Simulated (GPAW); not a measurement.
## TaSiAs in GPAW: convergence with density grid spacing (A)

Input of the first run (density grid spacing (A) 0.24); the others differ in this setting and in those tied to it:

File run.py:

```python
from ase.dft.bandgap import bandgap
from ase.io import read, write
from ase.units import GPa
from gpaw import GPAW, PW

atoms = read('TaSiAs.xyz')

calc = GPAW(mode=PW(600),
            h=0.24,
            xc='LDA',
            kpts={'size': (5, 5, 2), 'gamma': True},
            occupations={'name': 'fermi-dirac', 'width': 0.05},
            nbands=41,
            convergence={'density': 1e-05, 'energy': 1e-05},
            maxiter=100,
            txt='gpaw.txt')
atoms.calc = calc
energy = atoms.get_potential_energy()
forces = atoms.get_forces()
stress = atoms.get_stress()
calc.write('gs.gpw')
write('result.traj', atoms)
print(f'Energy: {energy:.6f} eV')
print('Forces (eV/A):')
print(forces.round(4))
print('Stress (GPa):', (stress / GPa).round(3))
print('Fermi level:', round(calc.get_fermi_level(), 4), 'eV')
print(f'Gap: {bandgap(calc)[0]:.4f} eV, direct: {bandgap(calc, direct=True)[0]:.4f} eV')
```

Contents of TaSiAs.xyz:

```xyz
6
Lattice="3.4990000000 0.0000000000 0.0000000000 0.0000000000 3.4990000000 0.0000000000 0.0000000000 0.0000000000 7.8570000000" Properties=species:S:1:pos:R:3 pbc="T T T"
Ta     0.0000000000      1.7495000000      5.8456080000
Ta     1.7495000000      0.0000000000      2.0113920000
As     0.0000000000      1.7495000000      3.0720870000
As     1.7495000000      0.0000000000      4.7849130000
Si     1.7495000000      1.7495000000      0.0000000000
Si     0.0000000000      0.0000000000      0.0000000000
```

Potentials or basis: the program's PAW data sets (release 1.2.1) made for this functional, pw.

Command:

```sh
$ OMP_NUM_THREADS=1 python run.py
```

Hardware: 1 thread of Arm Neoverse V1 (shared host).

```
density grid spacing (A)  energy less the tightest run, at zero smearing (meV/atom)  SCF cycles  CPU time (s)  peak memory (GiB)
                    0.24                                                       0.31          11            23               0.19
                     0.2                                                      -0.01          11            29               0.19
                    0.17                                                       0.00          11            35                0.2
                    0.15                                                       0.00          11            42               0.23
                    0.13                                                       0.00          11            58               0.27
                    0.11                                                       0.00          11            64               0.34
                    0.09                                                       0.00          11           150               0.53
```

Against the tightest run, the energy stays within 1 meV/atom from 0.24 on. The tightest run that finished is the yardstick and may itself not be fully converged.

Caveat, for the tightest run too: the k mesh is coarse (spacing up to 0.40 Å⁻¹), so the values aren't converged. Spin-orbit coupling is left out, which matters for the levels of Ta.
